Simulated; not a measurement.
Write the native input for the program that does the following.

* Task: band structure
* Functional: PBEsol
* Potentials or basis: all-electron LAPW, scalar-relativistic
* Cutoff: 278 eV (chosen from the basis error)
* Basis error allowed: 0.002 eV/atom
* k mesh: 5 × 5 × 8
* Occupations: fermi-dirac, width 0.05 eV
* Spin: no spin polarisation

NbAu2:

```xyz
3
Lattice="4.6100 0.0000 0.0000 -2.3050 3.9924 0.0000 0.0000 0.0000 2.7200" Properties=species:S:1:pos:R:3 pbc="T T T"
Au    2.3050    1.3308    1.3600
Au    0.0000    2.6616    1.3600
Nb    0.0000    0.0000    0.0000
```

The input as run:

input.yaml

```yaml
crystal:
  lattice:
    - [4.61, 0.0, 0.0]
    - [-2.305, 3.9923771114, 0.0]
    - [0.0, 0.0, 2.72]
  atoms:
    - { symbol: Au, position: [0.6666666667, 0.3333333333, 0.5] }
    - { symbol: Au, position: [0.3333333333, 0.6666666667, 0.5] }
    - { symbol: Nb, position: [0.0, 0.0, 0.0] }
kpoints:
  mp_grid: { grid: [5, 5, 8] }
  band_path:
    path:
      - [0.0, 0.0, 0.0]
      - [0.5, 0.0, 0.0]
      - [0.3333333333, 0.3333333333, 0.0]
      - [0.0, 0.0, 0.0]
      - [0.0, 0.0, 0.5]
      - [0.5, 0.0, 0.5]
      - [0.3333333333, 0.3333333333, 0.5]
      - [0.0, 0.0, 0.5]
    npoints: 10
scf:
  occupations: { method: fermi_dirac, width: 0.05 }
hamiltonian:
  xc: pbesol
  pseudopotentials: { kind: all_electron, lapw: { basis_error: 0.002 } }
output:
  forces: true
  stress: true
  eigenvalues: true
```

Potentials or basis: all-electron LAPW, scalar-relativistic.

Command:

```console
$ dft run input.yaml --threads 2 --pin off --max-ram 8192MiB --backend cpu --events-out ev --progress --plain --runs-dir out
```

It gave:

- Pressure: 1.8 GPa
- Band gap along the path: none (metal or under the smearing width)

Caveat: the k mesh is thin for a metal, which can move the energy by tens of meV per atom; spin-orbit coupling is left out, which moves the levels of the heavy elements.

It took 22 s on 2 threads of Arm Neoverse V2 (shared host), peak memory 0.43 GiB.
